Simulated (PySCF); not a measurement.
# C₆H₁₈Si₂: geometry, NMR shifts and electronic excitations

Aim: predict the NMR shifts and electronic excitations of C₆H₁₈Si₂ (`C[Si](C)(C)[Si](C)(C)C`).

Programs: PySCF 2.14.0, with density-fitted response routines of our own. Each step states its level of theory. These are calculated values for one molecule in the gas phase, unless marked as measured. Atoms count from 0, in the outputs and in this text.

**The experiment to reproduce.**

From U. Herzog, Habilitationsschrift, TU Bergakademie Freiberg, 2002/2003, for a solution: 29Si shift of Si1, Si4 against TMS -19.8 ppm.

The runs below are set against these values where they give the same quantity.

### 1 The starting structure

26 atoms, charge 0, multiplicity 1; geometry from: GFN2-xTB.

Bonds of the start (Å): C0–Si1 1.91, Si1–C2 1.92, Si1–C3 1.91, Si1–Si4 2.35, Si4–C5 1.92, Si4–C6 1.91, Si4–C7 1.91, C0–H8 1.09, C0–H9 1.09, C0–H10 1.09, C2–H11 1.09, C2–H12 1.09, C2–H13 1.09, C3–H14 1.09, C3–H15 1.09, C3–H16 1.09, C5–H17 1.09, C5–H18 1.09, C5–H19 1.09, C6–H20 1.09, C6–H21 1.09, C6–H22 1.09, C7–H23 1.09, C7–H24 1.09, C7–H25 1.09.

### 2 Relaxing the molecule at PBE0-D3(BJ)/def2-SVP

The job: settings as JSON, then the geometry in Å.

```
{"job": {"xc": "PBE0", "basis": "def2-SVP", "d3": "d3bj", "grid": 1, "kind": "geom"}, "charge": 0, "multiplicity": 1}
C      1.919551     1.716463    -0.334707
Si     1.160677    -0.033572    -0.166101
C      2.078192    -0.905537     1.270942
C      1.584123    -0.992450    -1.767651
Si    -1.161560     0.041107     0.178395
C     -1.991525    -1.635107    -0.233413
C     -2.003557     1.360742    -0.924397
C     -1.591684     0.461951     1.995855
H      1.768558     2.297216     0.570552
H      1.466215     2.265501    -1.154553
H      2.989116     1.676354    -0.522053
H      1.702978    -1.913057     1.424817
H      3.144707    -0.981745     1.077158
H      1.953460    -0.365259     2.204692
H      1.222250    -2.015213    -1.722106
H      1.128369    -0.524698    -2.635172
H      2.655499    -1.032200    -1.943084
H     -1.574612    -2.439976     0.364668
H     -3.062080    -1.613124    -0.048513
H     -1.846870    -1.897013    -1.277332
H     -3.076200     1.400558    -0.755779
H     -1.847715     1.149313    -1.978188
H     -1.605931     2.351928    -0.728525
H     -1.189196     1.430318     2.278212
H     -2.665152     0.494485     2.160592
H     -1.178657    -0.274372     2.678964
```

The log of the run:

```text
step   0  E = -817.65149269  max force = 0.019321
step   1  E = -817.65662825  max force = 0.005878
step   2  E = -817.65689869  max force = 0.002130
step   3  E = -817.65694233  max force = 0.000152
step   4  E = -817.65696071  max force = 0.000516
step   5  E = -817.65700813  max force = 0.001175
step   6  E = -817.65705869  max force = 0.001303
step   7  E = -817.65711185  max force = 0.000928
step   8  E = -817.65713735  max force = 0.000336
step   9  E = -817.65714997  max force = 0.000186
optimisation converged
```

Wall time 4.3 min (1 thread, shared host).

The steps of the relaxation:

| step | energy from step 0 (eV) | largest force component (eV/Å) |
| --- | --- | --- |
| 0 | 0.0000 | 0.9935 |
| 1 | -0.1397 | 0.3023 |
| 2 | -0.1471 | 0.1095 |
| 3 | -0.1483 | 0.0078 |
| 4 | -0.1488 | 0.0265 |
| 5 | -0.1501 | 0.0604 |
| 6 | -0.1515 | 0.0670 |
| 7 | -0.1529 | 0.0477 |
| 8 | -0.1536 | 0.0173 |
| 9 | -0.1539 | 0.0096 |

Distances of close pairs at the start and the end, largest changes first:

| bond | before (Å) | after (Å) | change (Å) |
| --- | --- | --- | --- |
| Si4–C5 | 1.915 | 1.891 | -0.024 |
| Si1–C2 | 1.915 | 1.891 | -0.024 |
| C0–Si1 | 1.915 | 1.891 | -0.024 |
| Si4–C6 | 1.915 | 1.891 | -0.024 |
| Si4–C7 | 1.914 | 1.891 | -0.023 |
| Si1–C3 | 1.914 | 1.891 | -0.023 |
| C3–H16 | 1.086 | 1.102 | +0.016 |
| C6–H20 | 1.087 | 1.103 | +0.016 |

The next job starts from the end point, and lists it.

| at the end point | value |
| --- | --- |
| point group (found at 0.08 Å tolerance) | D3d |
| rotational constants (GHz, main isotopes) | 1.569, 0.912, 0.911 |
| dipole moment (D) | 0.01 |

### 3 Shielding tensors: PBE0/pcSseg-1

The job: settings as JSON, then the geometry in Å.

```
{"job": {"kind": "nmr", "xc": "PBE0", "basis": "pcSseg-1"}, "charge": 0, "multiplicity": 1}
C      1.869491     1.714426    -0.068152
Si     1.160588    -0.035621    -0.172976
C      1.983743    -1.115584     1.143065
C      1.537604    -0.750541    -1.882641
Si    -1.163258     0.030382     0.173520
C     -1.891738    -1.709700     0.044524
C     -1.973535     1.138638    -1.127256
C     -1.534085     0.726730     1.892399
H      1.669218     2.168088     0.915479
H      1.429665     2.368736    -0.837398
H      2.961758     1.704525    -0.218050
H      1.613264    -2.151898     1.095810
H      3.076729    -1.141618     1.000681
H      1.784904    -0.731824     2.156214
H      1.152078    -1.777991    -1.978149
H      1.077233    -0.142436    -2.677488
H      2.624225    -0.779178    -2.066796
H     -1.454886    -2.380653     0.801074
H     -2.982780    -1.689334     0.202080
H     -1.702760    -2.150452    -0.947088
H     -3.065940     1.177755    -0.983369
H     -1.781381     0.764886    -2.145492
H     -1.588602     2.168982    -1.067594
H     -1.131538     1.746184     2.002924
H     -2.620699     0.772002     2.073233
H     -1.086830     0.100528     2.680608
```

Level: GIAO PBE0/pcSseg-1 NMR shielding, non-relativistic, gas phase.

The log of the run:

```text
coarse grid: 20928 points
cycle   1  E = -817.7668642740  dE =  8.367e-02  |g| = 6.864e-01  |ddm| = 4.297e+00
cycle   2  E = -817.7364440362  dE =  3.042e-02  |g| = 7.634e-01  |ddm| = 1.161e+00
cycle   3  E = -817.8896521896  dE = -1.532e-01  |g| = 1.768e-02  |ddm| = 6.284e-01
cycle   4  E = -817.8897214179  dE = -6.923e-05  |g| = 9.000e-03  |ddm| = 4.073e-02
cycle   5  E = -817.8897467502  dE = -2.533e-05  |g| = 1.742e-03  |ddm| = 1.750e-02
cycle   6  E = -817.8897474807  dE = -7.305e-07  |g| = 3.310e-04  |ddm| = 2.703e-03
final grid: 187800 points
cycle   7  E = -817.9346854099  dE = -3.737e-05  |g| = 9.677e-03  |ddm| = 2.554e-02
cycle   8  E = -817.9346787815  dE =  6.628e-06  |g| = 1.099e-02  |ddm| = 1.637e-02
cycle   9  E = -817.9347095292  dE = -3.075e-05  |g| = 2.970e-04  |ddm| = 8.382e-03
cycle  10  E = -817.9347095414  dE = -1.221e-08  |g| = 9.829e-05  |ddm| = 4.541e-04
cycle  11  E = -817.9347095439  dE = -2.557e-09  |g| = 2.874e-05  |ddm| = 1.948e-04
cycle  12  E = -817.9347095442  dE = -2.572e-10  |g| = 3.994e-06  |ddm| = 4.607e-05
converged SCF energy = -817.9347095442

GIAO shielding tensors (ppm)
atom      isotropic    diamagn.    paramagn.     s11        s22        s33       span
  0 C      186.951     256.095     -69.144    183.764    187.593    189.495      5.731
  1 Si     373.041     883.585    -510.543    353.435    382.507    383.181     29.746
  2 C      187.002     256.059     -69.057    183.761    187.698    189.548      5.788
  3 C      186.990     256.091     -69.101    183.547    187.887    189.535      5.988
  4 Si     373.032     883.583    -510.551    353.464    382.572    383.059     29.595
  5 C      186.984     256.034     -69.049    183.748    187.670    189.534      5.786
  6 C      186.974     256.092     -69.118    183.737    187.669    189.517      5.780
  7 C      186.973     256.113     -69.140    183.587    187.808    189.523      5.937
  8 H       31.257      33.049      -1.791     26.649     29.467     37.656     11.006
  9 H       31.266      33.034      -1.768     26.686     29.449     37.664     10.978
 10 H       31.150      30.639       0.510     26.605     28.366     38.477     11.873
 11 H       31.265      32.981      -1.716     26.708     29.385     37.703     10.996
 12 H       31.145      30.615       0.530     26.598     28.372     38.465     11.868
 13 H       31.254      33.028      -1.774     26.625     29.479     37.659     11.034
 14 H       31.264      33.005      -1.741     26.681     29.419     37.692     11.012
 15 H       31.262      33.042      -1.780     26.655     29.468     37.663     11.008
 16 H       31.141      30.617       0.523     26.599     28.361     38.461     11.862
 17 H       31.264      32.994      -1.730     26.691     29.412     37.689     10.997
 18 H       31.146      30.608       0.538     26.598     28.378     38.462     11.864
 19 H       31.256      32.998      -1.741     26.650     29.437     37.682     11.033
 20 H       31.147      30.626       0.521     26.601     28.368     38.472     11.871
 21 H       31.257      33.028      -1.771     26.658     29.443     37.672     11.014
 22 H       31.265      33.034      -1.770     26.675     29.459     37.660     10.986
 23 H       31.263      33.051      -1.788     26.660     29.469     37.660     10.999
 24 H       31.144      30.628       0.516     26.604     28.360     38.466     11.862
 25 H       31.264      33.026      -1.763     26.673     29.439     37.679     11.005
```

Run time: 60 s. Hardware: 1 thread, shared host.

The references, computed at this level on geometries of the same kind, shield at (ppm): 1H TMS 31.27, 13C TMS 184.4, 29Si TMS 352.0. Their shielding less the atom's gives the shift. The references are single molecules in the gas phase. Atoms listed in one row are averaged.

```csv
atoms,environment,σ (ppm),δ (ppm),δ scaled to CDCl3,measured
"C0, C2, C3, C5, C6, C7",methyl carbon bonded to Si,187.0,-2.6,-3.0,–
"H8, H9, H10, H11, H12 and 13 more",hydrogen on a methyl carbon bonded to Si,31.22,0.04,0.26,–
"Si1, Si4","silicon bonded to 3 C, Si",373.0,-21.0,–,-19.8
```

The scaled column applies a straight-line fit of computed shieldings to shifts measured in CDCl3 (root-mean-square error 0.21 ppm for H, 2.0 ppm for C).

Measured data from: solution; U. Herzog, Habilitationsschrift, TU Bergakademie Freiberg, 2002/2003, against TMS.

The run also stored atomic charges by several schemes (e):

```csv
atoms,Mulliken,IAO,Hirshfeld,ESP fit
"C0, C2, C3, C5, C6, C7",-0.61,-0.70,-0.22,-0.70
"Si1, Si4",0.60,0.79,0.31,0.79
```

Mayer bond orders: C0–Si1 0.96, Si1–C2 0.96, Si1–C3 0.96, Si1–Si4 0.92, Si4–C5 0.96, Si4–C6 0.96, Si4–C7 0.96.

### 4 Ultraviolet spectrum: CAM-B3LYP/def2-SVPD

Same as in step 3 but for these lines:

```diff
@@ -1,2 +1,2 @@
-{"job": {"kind": "nmr", "xc": "PBE0", "basis": "pcSseg-1"}, "charge": 0, "multiplicity": 1}
+{"job": {"kind": "uv", "xc": "CAM-B3LYP", "basis": "def2-SVPD", "ip": true}, "charge": 0, "multiplicity": 1}
 C      1.869491     1.714426    -0.068152
```

With the program's defaults for keys left out, this is: TDDFT CAM-B3LYP/def2-SVPD, vertical, gas phase, core orbitals frozen in the response.

The log of the run:

```text
coarse grid: 20928 points
cycle   1  E = -817.8404769122  dE =  1.909e-01  |g| = 5.270e-01  |ddm| = 7.432e+00
cycle   2  E = -817.8643813861  dE = -2.390e-02  |g| = 4.447e-01  |ddm| = 1.253e+00
cycle   3  E = -817.9156955523  dE = -5.131e-02  |g| = 2.314e-02  |ddm| = 7.108e-01
cycle   4  E = -817.9159079472  dE = -2.124e-04  |g| = 4.438e-03  |ddm| = 1.138e-01
cycle   5  E = -817.9159145780  dE = -6.631e-06  |g| = 1.158e-03  |ddm| = 1.643e-02
final grid: 187800 points
cycle   6  E = -818.0385005790  dE = -4.230e-05  |g| = 3.897e-03  |ddm| = 1.088e-01
cycle   7  E = -818.0385016068  dE = -1.028e-06  |g| = 3.473e-03  |ddm| = 1.718e-02
cycle   8  E = -818.0385046672  dE = -3.060e-06  |g| = 1.034e-04  |ddm| = 5.399e-03
cycle   9  E = -818.0385046726  dE = -5.368e-09  |g| = 3.202e-05  |ddm| = 7.902e-04
cycle  10  E = -818.0385046729  dE = -3.513e-10  |g| = 1.087e-05  |ddm| = 9.957e-05
converged SCF energy = -818.0385046729

Static polarisability (au): isotropic 128.853, principal 125.195 125.244 136.121

Singlet excitations
state   eV       nm        f      main configurations
  1   6.6811    185.6   0.00004   H->L 0.97
  2   6.9255    179.0   0.08679   H->L+1 0.87, H->L+7 0.09
  3   6.9288    178.9   0.08655   H->L+2 0.87, H->L+8 0.09
  4   7.5224    164.8   0.12541   H->L+3 0.96
  5   7.9722    155.5   0.00002   H-1->L 0.67, H->L+5 0.14, H-3->L+3 0.08
  6   7.9736    155.5   0.00001   H-2->L 0.66, H->L+4 0.14
  7   8.1072    152.9   0.06843   H-4->L 0.30, H->L+7 0.29, H-2->L+2 0.10
  8   8.1077    152.9   0.06810   H-3->L 0.30, H->L+8 0.29, H-1->L+3 0.10
  9   8.2176    150.9   0.00031   H->L+4 0.76, H-2->L 0.13
 10   8.2215    150.8   0.00005   H->L+5 0.77, H-1->L 0.13

Triplet excitations (Tamm-Dancoff, eV): 6.1786 6.1845 6.6071 7.4224
Vertical ionisation energy (delta-SCF) = 8.6576 eV
```

It took 3.8 min on 1 thread, shared host.

Frontier orbitals and where they lie:

```
orbital      eV                       atoms
 HOMO−3  -10.01  C3 17 %, C7 17 %, Si1 11 %
 HOMO−2   -9.64   C6 16 %, C2 16 %, C0 12 %
 HOMO−1   -9.64  C7 18 %, C3 18 %, Si4 11 %
   HOMO   -8.13  Si4 26 %, Si1 26 %, C0 6 %
   LUMO    1.05    Si1 7 %, Si4 7 %, C5 6 %
 LUMO+1    1.62      C0 9 %, C5 8 %, C6 7 %
 LUMO+2    1.62   C7 10 %, C3 10 %, Si4 6 %
```

With each of the 10 states as a Gaussian band of 0.4 eV half-width at 1/e, the curve within the window shown has maxima at 177 nm (ε 7,700), 155 nm (ε 6,400) L/(mol cm). Beyond the last state computed it falls off for lack of states. The curve at chosen wavelengths:

```tsv
nm	ε (L/mol/cm)
145	1912
147	3218
150	5188
152	6030
154	6362
157	6310
159	6262
161	6321
164	6482
166	6560
168	6654
171	6979
173	7314
175	7613
177	7711
180	7226
182	6466
184	5462
187	3813
189	2803
191	1957
194	1044
196	649
198	388
201	166
203	91
```

Further results of this job:

| property | computed |
| --- | --- |
| dipole moment (D) | 0.01 |
| polarisability (Å³) | 19.09 |
| HOMO–LUMO gap (eV) | 9.19 |
| −ε(HOMO) (eV) | 8.13 |

### 5 NMR shieldings: wB97X-D/pcSseg-1

Same as in step 4 but for these lines:

```diff
@@ -1,2 +1,2 @@
-{"job": {"kind": "uv", "xc": "CAM-B3LYP", "basis": "def2-SVPD", "ip": true}, "charge": 0, "multiplicity": 1}
+{"job": {"kind": "nmr", "xc": "wB97X-D", "basis": "pcSseg-1", "pop": false}, "charge": 0, "multiplicity": 1}
 C      1.869491     1.714426    -0.068152
```

Level: GIAO wB97X-D/pcSseg-1 NMR shielding, non-relativistic, gas phase.

The log of the run:

```text
coarse grid: 20928 points
cycle   1  E = -818.2882376368  dE =  2.775e-01  |g| = 4.582e-01  |ddm| = 4.229e+00
cycle   2  E = -818.3188507646  dE = -3.061e-02  |g| = 3.314e-01  |ddm| = 5.889e-01
cycle   3  E = -818.3459708519  dE = -2.712e-02  |g| = 2.269e-02  |ddm| = 2.349e-01
cycle   4  E = -818.3461933592  dE = -2.225e-04  |g| = 3.854e-03  |ddm| = 5.044e-02
cycle   5  E = -818.3461987273  dE = -5.368e-06  |g| = 1.399e-03  |ddm| = 9.040e-03
final grid: 187800 points
cycle   6  E = -818.4019496009  dE = -2.720e-04  |g| = 4.892e-03  |ddm| = 4.535e-02
cycle   7  E = -818.4019549281  dE = -5.327e-06  |g| = 2.716e-03  |ddm| = 8.537e-03
cycle   8  E = -818.4019563392  dE = -1.411e-06  |g| = 5.676e-04  |ddm| = 2.213e-03
cycle   9  E = -818.4019564637  dE = -1.245e-07  |g| = 1.586e-04  |ddm| = 1.187e-03
cycle  10  E = -818.4019564707  dE = -7.075e-09  |g| = 2.368e-05  |ddm| = 2.587e-04
cycle  11  E = -818.4019564710  dE = -3.129e-10  |g| = 1.009e-05  |ddm| = 8.785e-05
converged SCF energy = -818.4019564710

GIAO shielding tensors (ppm)
atom      isotropic    diamagn.    paramagn.     s11        s22        s33       span
  0 C      187.164     256.527     -69.363    184.089    188.312    189.091      5.002
  1 Si     373.488     883.547    -510.059    353.428    383.182    383.853     30.425
  2 C      187.209     256.482     -69.273    184.080    188.408    189.138      5.059
  3 C      187.193     256.513     -69.320    183.874    188.576    189.128      5.254
  4 Si     373.484     883.545    -510.061    353.470    383.264    383.719     30.249
  5 C      187.194     256.462     -69.269    184.070    188.387    189.125      5.054
  6 C      187.184     256.515     -69.331    184.063    188.383    189.107      5.044
  7 C      187.177     256.535     -69.358    183.914    188.503    189.114      5.200
  8 H       31.388      33.325      -1.937     26.823     29.594     37.747     10.924
  9 H       31.397      33.310      -1.913     26.859     29.577     37.755     10.897
 10 H       31.265      30.665       0.600     26.736     28.505     38.554     11.817
 11 H       31.396      33.249      -1.853     26.880     29.514     37.795     10.914
 12 H       31.260      30.639       0.621     26.729     28.511     38.540     11.812
 13 H       31.386      33.303      -1.918     26.799     29.607     37.751     10.952
 14 H       31.395      33.276      -1.881     26.855     29.547     37.783     10.928
 15 H       31.393      33.317      -1.923     26.830     29.596     37.754     10.924
 16 H       31.256      30.642       0.615     26.731     28.501     38.538     11.807
 17 H       31.395      33.267      -1.871     26.864     29.541     37.780     10.915
 18 H       31.261      30.632       0.629     26.730     28.517     38.538     11.808
 19 H       31.387      33.270      -1.883     26.822     29.565     37.774     10.952
 20 H       31.262      30.651       0.611     26.732     28.506     38.547     11.815
 21 H       31.389      33.303      -1.913     26.832     29.571     37.764     10.932
 22 H       31.395      33.308      -1.912     26.847     29.587     37.752     10.905
 23 H       31.394      33.326      -1.932     26.834     29.597     37.750     10.916
 24 H       31.259      30.652       0.607     26.736     28.499     38.543     11.807
 25 H       31.394      33.298      -1.904     26.847     29.567     37.769     10.922
```

Run time: 79 s. Hardware: 1 thread, shared host.

This run: δ C0 -2.6, Si1 -20.6, H8 0.03 ppm (means over like atoms).

### 6 Run by run: NMR shifts

Shifts (ppm), means over like atoms, with basis size and wall time:

```
             run    C0    H8    Si1  functions  time
   PBE0/pcSseg-1  -2.6  0.04  -21.0        240  60 s
wB97X-D/pcSseg-1  -2.6  0.03  -20.6        240  79 s
        measured     –     –  -19.8          –     –
```

Measured: solution; U. Herzog, Habilitationsschrift, TU Bergakademie Freiberg, 2002/2003.

### 7 Outcome

| quantity | value |
| --- | --- |
| point group | D3d |
| rotational constants (main isotopes) | 1.57, 0.91, 0.91 GHz |
| 13C shifts against TMS (PBE0/pcSseg-1, means over atoms taken as alike) | -2.6 ppm |
| 1H shifts against TMS (PBE0/pcSseg-1, means over atoms taken as alike) | 0.04 ppm |
| 29Si shifts against TMS (PBE0/pcSseg-1, means over atoms taken as alike) | -21.0 ppm |
| measured, and computed on the same scale | Si1 δ -19.8, -21.0 ppm |
| lowest singlet (CAM-B3LYP/def2-SVPD) | 6.68 eV (186 nm), f = 0.000 |
| brightest single state of those computed | state 4, 7.52 eV, f = 0.125 |
| lowest triplet | 6.18 eV |
| vertical ionisation energy (ΔSCF) | 8.66 eV |
| range of the shift of Si1 | -21.0 to -20.6 ppm |

In words: The optimisation took 9 steps and gained 0.154 eV; among the close pairs (by a distance rule), Si4–C5 changed most, from 1.915 to 1.891 Å. At PBE0/pcSseg-1: The widest tensor belongs to Si1, Si4: span 30 ppm, with a paramagnetic part of -511 ppm. The one measured 29Si shift is missed by -1.2 ppm (computed less measured, unscaled). Vibration, temperature and solvent are missing from the calculation, and it holds one conformer, so part of the miss against the measured shifts is not the functional's. The first singlet state (HOMO→LUMO 0.97) lies at 6.68 eV and is dark; of the 10 states computed, the strongest absorption comes from states 2 to 3 together at 6.93 eV. The lowest triplet lies 0.50 eV below the lowest singlet (triplets in Tamm-Dancoff, singlets in full TDDFT). At CAM-B3LYP/def2-SVPD, the highest states lie near or above the ionisation energy, where they hang on the basis. ΔSCF puts the ionisation energy at 8.66 eV, 0.53 eV above −ε(HOMO). Across the 2 runs the shift of Si1 (with its like atoms) moves most, between -21.0 (PBE0/pcSseg-1) and -20.6 ppm (wB97X-D/pcSseg-1).
